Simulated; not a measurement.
# BN with one N vacancy: a line through a two-coordinate scan

How does the energy of BN with one N vacancy (15 atoms in the cell, cell charge +3) vary with shift of N14 across the path, along [-1 1 0], at path of N14 from its site (0) to the vacancy (1), 2.318 Å = 0.125?

Computed with an electronic-structure code (DFT LDA, scalar-relativistic, plane waves, PAW, unless a step's input says otherwise).

## (1) The starting structure

The structure is tetragonal, space group P4_2/mnm (No. 136). Conventional cell: a = 4.367 Å, b = 4.367 Å, c = 2.521 Å, α = 90.00°, β = 90.00°, γ = 90.00°. B (site symmetry m2m) is surrounded by 4 N at 1.52 to 1.58 Å. N (site symmetry m2m) is surrounded by 4 B at 1.52 to 1.58 Å.

Coordinates:

```cif
data_structure
_symmetry_space_group_name_H-M 'P 1'
_symmetry_Int_Tables_number 1
_cell_length_a 4.3668
_cell_length_b 4.3668
_cell_length_c 2.5207
_cell_angle_alpha 90.000
_cell_angle_beta 90.000
_cell_angle_gamma 90.000
_cell_volume 48.07
loop_
_atom_site_label
_atom_site_type_symbol
_atom_site_fract_x
_atom_site_fract_y
_atom_site_fract_z
_atom_site_occupancy
B1 B 0.17406 0.82594 0.50000 1
B2 B 0.32594 0.32594 0.00000 1
B3 B 0.67406 0.67406 0.00000 1
B4 B 0.82594 0.17406 0.50000 1
N1 N 0.81229 0.81229 0.50000 1
N2 N 0.31229 0.68771 0.00000 1
N3 N 0.68771 0.31229 0.00000 1
N4 N 0.18771 0.18771 0.50000 1
```

It goes back to an entry of the Materials Project, which need not be the stable form.

It is the result of an earlier relaxation at this level (volume 6.01 Å³/atom; gap on the mesh: 4.58 eV).

## (2) What is varied

Atoms count from 1 in the order of the input.

An atom moved over a plane that holds its own site and a neighbouring vacancy.

First coordinate, path of N14 from its site (0) to the vacancy (1), 2.318 Å: 11 values from −0.125 to 1.125. Second coordinate, shift of N14 across the path, along [-1 1 0]: 9 values from −0.500 Å.

Nothing else is relaxed (all other atoms held at the sites of the perfect crystal). Points are written as (first, second).

## (3) Point (0.125, −0.500 Å)

Contents of input.yaml:

```yaml
crystal:
  lattice:
    - [0.0, 0.0, -5.0414929705]
    - [-4.366750825, 0.0, -2.5207464853]
    - [0.0, 4.366750825, -2.5207464853]
  atoms:
    - { symbol: B, position: [0.9240566984, 0.8259433016, 0.8259433016] }
    - { symbol: B, position: [0.4240566984, 0.8259433016, 0.8259433016] }
    - { symbol: B, position: [0.5, 0.6740566984, 0.3259433016] }
    - { symbol: B, position: [0.0, 0.6740566984, 0.3259433016] }
    - { symbol: B, position: [0.5, 0.3259433016, 0.6740566984] }
    - { symbol: B, position: [0.0, 0.3259433016, 0.6740566984] }
    - { symbol: B, position: [0.5759433016, 0.1740566984, 0.1740566984] }
    - { symbol: B, position: [0.0759433016, 0.1740566984, 0.1740566984] }
    - { symbol: "N", position: [0.75, 0.1877092656, 0.8122907344] }
    - { symbol: "N", position: [0.3122907344, 0.6877092656, 0.6877092656] }
    - { symbol: "N", position: [0.8122907344, 0.6877092656, 0.6877092656] }
    - { symbol: "N", position: [0.6877092656, 0.3122907344, 0.3122907344] }
    - { symbol: "N", position: [0.1877092656, 0.3122907344, 0.3122907344] }
    - { symbol: "N", position: [0.3309648649, 0.7782531859, 0.0598170843] }
    - { symbol: "N", position: [0.75, 0.8122907344, 0.1877092656] }
total_charge: 3
basis:
  ecutwfc: 420
kpoints:
  mp_grid: { grid: [6, 6, 6] }
hamiltonian:
  xc: lda
  pseudopotentials: { kind: paw, paw: { folder: soft_1 } }
scf:
  occupations: { method: gaussian, width: 0.05 }
output:
  forces: true
  stress: true
  eigenvalues: true
```

Started as:

```bash
dft run input.yaml --threads 4 --pin off --max-ram 8192MiB --backend cpu --events-out ev --progress --plain --runs-dir out
```

Log, shortened:

```text
Warning: <dir> the record states the generating functional pbe (its physics header spells it `PBE`), which answers neither for hamiltonian.xc's functional nor for the lda family's — results may be inconsistent (PPs are generated against a specific XC)
[...]
Warning: RAYON_NUM_THREADS=4 ignored (pool sized by the plan → 4); use --threads N
[...]
Pseudopotentials: kind: paw
Pseudopotential: B, paw, valence charge 3, recommended cutoff 420 eV (normal), <dir>
Pseudopotential: N, paw, valence charge 5, recommended cutoff 420 eV (normal), <dir>
Functional definition: SPW92
[...]
Crystal: 15 atoms, lattice volume = 96.134 Å³
Basis set: ecut = 420 eV, 1945 PW (Γ)
Bands: 43, of which v1, the nominal top of the filled ones, is band 28 counted from 1 (27 counted from 0)
Symmetry: 2 space group operations
[...]
SCF converged after 10 iterations
Free energy (F): -3851.393622 eV
[...]
E sigma→0 (E₀):  -3851.391245 eV
Entropy (-TS):   -0.004755 eV (-0.317 meV/atom)
Fermi energy:    9.025753 eV
[...]
--- Forces (eV/Å), atoms counted from 1 ---
  atom   1  B     -0.74430308     0.08709537    -0.00000000
  atom   2  B     -4.12782741   -38.11520814     0.00000000
  atom   3  B      0.47500604    -1.06423485    -1.18842431
  atom   4  B      0.47500604    -1.06423485     1.18842431
  atom   5  B     -1.80699776    -1.25595594    -3.67418896
  atom   6  B     -1.80699776    -1.25595594     3.67418896
  atom   7  B      0.39958050    -0.56723131     0.00000000
  atom   8  B     -0.53748770     2.31124500    -0.00000000
[...]
--- Stress (GPa, compression-positive) ---
       16.837085       9.357155      -0.000000
        9.357155      85.112543      -0.000000
       -0.000000      -0.000000      17.522061
  P = ⅓ Tr σ = 39.8239 GPa (398.239 kbar)
--- Band table (eV; the first three rows and the last of 68) ---
[...]
```

Wall time 18 s (4 threads of Arm Neoverse N1, shared host); peak memory 0.48 GiB.

## (4) Point (0.125, −0.375 Å)

input.yaml: that of step 3 with these lines changed.

```diff
@@ -19,3 +19,3 @@
     - { symbol: "N", position: [0.1877092656, 0.3122907344, 0.3122907344] }
-    - { symbol: "N", position: [0.3309648649, 0.7782531859, 0.0598170843] }
+    - { symbol: "N", position: [0.3107236487, 0.7984944021, 0.0800583005] }
     - { symbol: "N", position: [0.75, 0.8122907344, 0.1877092656] }
@@ -35 +35,5 @@
   eigenvalues: true
+  write_density: true
+  write_potential: true
+  elf: true
+  volumetric_format: npy
```

Started as:

```bash
dft run input.yaml --threads 4 --pin off --max-ram 8192MiB --backend cpu --events-out ev --progress --plain --runs-dir out
```

Log:

```text
Warning: <dir> the record states the generating functional pbe (its physics header spells it `PBE`), which answers neither for hamiltonian.xc's functional nor for the lda family's — results may be inconsistent (PPs are generated against a specific XC)
Warning: <dir> the record states the generating functional pbe (its physics header spells it `PBE`), which answers neither for hamiltonian.xc's functional nor for the lda family's — results may be inconsistent (PPs are generated against a specific XC)
Warning: RAYON_NUM_THREADS=4 ignored (pool sized by the plan → 4); use --threads N
Engine: dft, aarch64-unknown-linux-gnu
Pseudopotentials: kind: paw
Pseudopotential: B, paw, valence charge 3, recommended cutoff 420 eV (normal), <dir>
Pseudopotential: N, paw, valence charge 5, recommended cutoff 420 eV (normal), <dir>
Functional definition: SPW92
  exchange = slater_x
  correlation = pw_c
Crystal: 15 atoms, lattice volume = 96.134 Å³
Basis set: ecut = 420 eV, 1945 PW (Γ)
Bands: 43, of which v1, the nominal top of the filled ones, is band 28 counted from 1 (27 counted from 0)
Symmetry: 2 space group operations
Space group: Cm (ITA 8), of the structure as read, at distance tolerance 4.6e-5 Å
k-points: 68 of 216 (time reversal used)
Non-local potential: B, projectors of the file, l = 0: 2, l = 1: 2, l = 2: 1
Non-local potential: N, projectors of the file, l = 0: 2, l = 1: 2, l = 2: 1
PAW form: soft (Blöchl's): semilocal exchange-correlation on the pseudo side does not see the compensation charge
PAW frozen core: B, regenerated for the run's functional, and the local potential with it (the file was generated under x = pbe(κ = 0.804, μ = 0.2195149727645171), c = pbe(β = 0.06672455060314922))
PAW frozen core: N, regenerated for the run's functional, and the local potential with it (the file was generated under x = pbe(κ = 0.804, μ = 0.2195149727645171), c = pbe(β = 0.06672455060314922))
PAW one-centre angular grid: B, 110 points (default); XC on 64 Gauss nodes
PAW one-centre angular grid: N, 110 points (default); XC on 64 Gauss nodes
Initial density: superposition of atomic densities (chi_scale 0.1, normalization cell, long waves kept (reshape's long-wave potential 0.06 eV rms))
Initial wavefunctions: pseudopotential atomic-orbital guess
Functional: x = slater, c = lda
SCF iter   1: F=—  HF=-3871.998025 eV  |F-HF|=—  |Δ(HF+E_count)|=         —  Δρ=2.24e-1  dr2=5.26e1  ethr=3.10e-3  ⟨swp⟩=5.9  Hψ=11919  notcnv=0  defer=361
preconditioner: auto → Resta (q_TF=auto, 2.493 Å⁻¹)  ε∞=3.8  [insulator: Δε(μ)=1.988 eV  Ē_g=17.046 eV  σ=0.050 eV  W_gap=1.00  n_scr=18 (ndim 8)  ℏωp=28.3 eV  f_vac=0.000  D(μ)=0.00/eV (n_scr^D=0)  ε∞_Penn≈3.8]
SCF iter   2: F=—  HF=-3856.123503 eV  |F-HF|=—  |Δ(HF+E_count)|=    1.59e1  Δρ=7.38e-2  dr2=3.72e0  ethr=3.10e-3  ⟨swp⟩=3.4  Hψ=6736  notcnv=0  defer=727
preconditioner: auto → Kerker (q_TF=auto, 2.493 Å⁻¹)  [metal: Δε(μ)=0.005 eV  Ē_g=15.580 eV  σ=0.050 eV  W_gap=0.06  n_scr=18 (ndim 8)  ℏωp=28.3 eV  f_vac=0.000  D(μ)=2.81/eV (n_scr^D=16)]
SCF iter   3: F=—  HF=-3855.118623 eV  |F-HF|=—  |Δ(HF+E_count)|=    1.00e0  Δρ=3.86e-2  dr2=1.11e0  ethr=3.10e-3  ⟨swp⟩=3.3  Hψ=5400  notcnv=0  defer=683
SCF iter   4: F=—  HF=-3854.711318 eV  |F-HF|=—  |Δ(HF+E_count)|=   4.07e-1  Δρ=5.71e-3  dr2=3.90e-2  ethr=1.99e-3  ⟨swp⟩=2.8  Hψ=4439  notcnv=0  defer=683
SCF iter   5: F=—  HF=-3854.704736 eV  |F-HF|=—  |Δ(HF+E_count)|=   6.58e-3  Δρ=1.88e-3  dr2=5.98e-3  ethr=6.96e-5  ⟨swp⟩=2.9  Hψ=4861  notcnv=0  defer=686
SCF iter   6: F=—  HF=-3854.703826 eV  |F-HF|=—  |Δ(HF+E_count)|=   9.11e-4  Δρ=4.20e-4  dr2=3.31e-4  ethr=1.07e-5  ⟨swp⟩=1.9  Hψ=3288  notcnv=0  defer=686
SCF iter   7: F=—  HF=-3854.703738 eV  |F-HF|=—  |Δ(HF+E_count)|=   8.72e-5  Δρ=1.50e-4  dr2=3.18e-5  ethr=5.91e-7  ⟨swp⟩=2.4  Hψ=4156  notcnv=0  defer=686
SCF iter   8: F=—  HF=-3854.703734 eV  |F-HF|=—  |Δ(HF+E_count)|=   4.64e-6  Δρ=3.57e-5  dr2=1.32e-6  ethr=5.68e-8  ⟨swp⟩=2.6  Hψ=4122  notcnv=0  defer=686
SCF iter   9: F=—  HF=-3854.703734 eV  |F-HF|=—  |Δ(HF+E_count)|=   3.19e-7  Δρ=9.45e-6  dr2=1.39e-7  ethr=2.35e-9  ⟨swp⟩=2.1  Hψ=4000  notcnv=0  defer=686
SCF iter  10: F=-3854.703733 eV  HF=-3854.703733 eV  |F-HF|=5.28e-9  |Δ(HF+E_count)|=   2.46e-8  Δρ=2.35e-6  dr2=8.96e-9  ethr=1.79e-10  ⟨swp⟩=18.0  Hψ=23275  notcnv=0
SCF 1 converged in 10 iterations: F = -3854.703733 eV  dr2 = 8.96e-9
SCF converged after 10 iterations
Free energy (F): -3854.703733 eV
Harris-Foulkes:  -3854.703733 eV  (|F-HF|=5.28e-9)
Internal energy: -3854.699291 eV  (E = F + TS)
E sigma→0 (E₀):  -3854.701512 eV
Entropy (-TS):   -0.004443 eV (-0.296 meV/atom)
Fermi energy:    8.913883 eV
--- Per-component energies (eV) ---
  E_band       = 92.270620
  E_kinetic    = 1258.385784
  E_local      = -1452.850550  (includes V_loc(G=0)·N_el)
  E_nonlocal   = 317.887380
  E_hartree    = 466.168524
  E_xc         = -640.112691
  E_vxc        = -790.230395  (∫ρ·V_xc dr)
  E_paw        = -1409.298251  (= ΣΔE_a)
  E_vpaw       = -173.264983  (= ΣTr[D̂ρ^β])
  E_aug_tail   = 0.005952  (compensation charges beyond the density's cutoff)
  E_ewald      = -2395.812420
  E_core_change = 0.926982  (= ΣΔE_core)
  E_smearing   = -0.004443  (= −TS)
  E_closure    = 0.000000  (closes the sum)
  E_deformation_potential = 57.860399  (in the stress; not in F)
  Σ components = -3854.703733   (vs F -3854.703733, Δ=0.00e0)
--- Forces (eV/Å), atoms counted from 1 ---
  atom   1  B     -0.78029677    -0.06836795    -0.00000000
  atom   2  B      1.41758247   -24.33049339     0.00000000
  atom   3  B      0.06650688    -1.00918362    -0.90304367
  atom   4  B      0.06650688    -1.00918362     0.90304367
  atom   5  B     -1.87834921    -1.34556402    -3.78398445
  atom   6  B     -1.87834921    -1.34556402     3.78398445
  atom   7  B      0.29622827    -0.63779477     0.00000000
  atom   8  B     -0.04216869     2.74038515    -0.00000000
  atom   9  N      0.49516078     0.47559818     0.00000000
  atom  10  N      0.04937056    -2.12468749     2.11390059
  atom  11  N      0.04937056    -2.12468749    -2.11390059
  atom  12  N      1.14196296    -0.70517429     0.07633179
  atom  13  N      1.14196296    -0.70517429    -0.07633179
  atom  14  N     -0.22349063    31.61954181    -0.00000000
  atom  15  N      0.07800378     0.57031785    -0.00000000
  max |Σ_I F_I| component: 3.19e-5 eV/Å
--- Stress (GPa, compression-positive) ---
       14.163543      -0.804404      -0.000000
       -0.804402      64.314783      -0.000000
       -0.000000      -0.000000      17.371902
  P = ⅓ Tr σ = 31.9501 GPa (319.501 kbar)
--- Band table (eV; the first three rows and the last of 68) ---
  k-point 0: bands = ["-10.0435", "-7.2173", "-6.3333", "-6.0607", "-5.7830", "-5.1962", "-4.9651", "-0.2856", "-0.2223", "0.3693", "0.5919", "1.1728", "1.6038", "2.3216", "2.9938", "3.7409", "4.3500", "4.5335", "5.4583", "5.5767", "6.2362", "6.6704", "7.1858", "7.3112", "7.3475", "8.3518", "8.7287", "9.3895", "9.3994", "14.9159", "15.3802", "15.5003", "16.3839", "16.5078", "16.9612", "17.3737", "17.6643", "17.9736", "18.4276", "18.5986", "18.7888", "19.2716", "19.4930"]
  k-point 1: bands = ["-9.9110", "-7.4466", "-6.4000", "-6.3747", "-5.6301", "-5.0122", "-4.9692", "-0.3681", "-0.0041", "0.4180", "0.8724", "1.4381", "1.8570", "2.0054", "2.8197", "3.8463", "4.0938", "4.9055", "5.2546", "5.5425", "6.4377", "6.6261", "7.1089", "7.1485", "7.3420", "8.1449", "8.6346", "9.0893", "9.2826", "14.3815", "15.2060", "15.4134", "16.4288", "16.7474", "17.3858", "17.4379", "17.7509", "18.0168", "18.3766", "18.7712", "18.9800", "19.3485", "19.8077"]
  k-point 2: bands = ["-9.5263", "-8.1104", "-6.6077", "-6.4519", "-5.4888", "-4.9826", "-4.8750", "-0.3009", "0.3266", "0.6258", "1.1185", "1.5296", "2.3965", "2.4107", "2.7100", "3.1159", "4.3322", "4.9502", "5.1590", "5.6071", "6.0386", "6.4862", "6.9092", "6.9296", "7.5585", "7.7722", "8.3792", "8.9801", "9.1165", "13.0887", "14.9338", "15.2798", "16.6019", "17.1302", "17.4142", "17.9305", "18.0453", "18.6109", "18.6498", "18.8745", "19.4270", "19.5539", "19.7211"]
  k-point 67: bands = ["-8.7041", "-8.1398", "-7.5513", "-7.4154", "-5.1664", "-4.9609", "-4.7198", "0.2773", "0.7708", "0.9196", "1.2891", "2.1199", "2.5369", "2.8447", "3.3025", "3.5756", "4.1134", "4.4859", "5.1430", "5.2371", "5.5448", "5.7796", "6.3963", "6.9194", "7.4142", "7.5351", "7.9082", "8.0084", "9.5448", "12.4793", "13.6673", "14.2207", "16.2135", "16.9249", "17.2855", "18.4166", "18.7171", "18.9579", "19.0996", "19.7920", "20.0304", "20.1161", "20.5043"]
```

Wall time 24 s (4 threads of Arm Neoverse N1, shared host); peak memory 0.5 GiB.

The maps below are laid out on this run's own conventional cell (a, b, c = 8.734, 5.041, 6.176 Å).

Density in a lattice plane of the grid's cell (edges 8.73 and 6.18 Å, at 0.000 of the third edge), which holds B and N.

Ten even steps from ' ' (0.07 e/Å³) to '@' (3.54 e/Å³):
```
                                                
  ..::..                  ..::..                
==##++::........      ..==##++::........      ..
@@@@++::......      ..**@@@@++::......      ..**
@@++::......      ..==@@@@++::......      ..==@@
--....::..        ::++**--....::..        ::++**
....--::        ..::--......--::        ..::--..
--**++::        ..::....--**++::        ..::....
@@@@==..      ......::++@@@@==..      ......::++
@@**..      ......::++@@@@**..      ......::++@@
==..      ........::++##==..      ........::++##
                  ..::..                  ..::..
                                                
                                                
```
Columns run along the first of these edges and rows up along the second, over one cell in 24 and 14 even steps from the bottom left corner. Atoms in the plane (fractional): B at (0.17, 0.67), B at (0.67, 0.67), B at (0.83, 0.33), B at (0.33, 0.33), N at (1.00, 0.69), N at (0.50, 0.69), N at (1.00, 0.31), N at (0.50, 0.31).

ELF in the same plane.

Ten even steps from '0' (0.02) to '9' (0.90):
```
012321001000012321001000
477664232100477664232100
867972242005867972242005
139910220057139910220057
388101200473398101200473
754553003898754553003898
269961017996269961017996
789830146644789830147644
337501320188337501320188
176114301993176114301993
861036437976861036437976
410144346777410144346777
000111012221000111012221
000000000000000000000000
```
Columns run along the first of these edges and rows up along the second, over one cell in 24 and 14 even steps from the bottom left corner. Atoms in the plane (fractional): B at (0.17, 0.67), B at (0.67, 0.67), B at (0.83, 0.33), B at (0.33, 0.33), N at (1.00, 0.69), N at (0.50, 0.69), N at (1.00, 0.31), N at (0.50, 0.31).

Both are smooth fields of the valence electrons: close to the nuclei they are not physical.

Outside the cores ELF peaks at 0.93 on the N–B line, 0.7 Å from N; 0.62 on the B–B line, 1.1 Å from B.

(Part 1 of 3 ends here.)
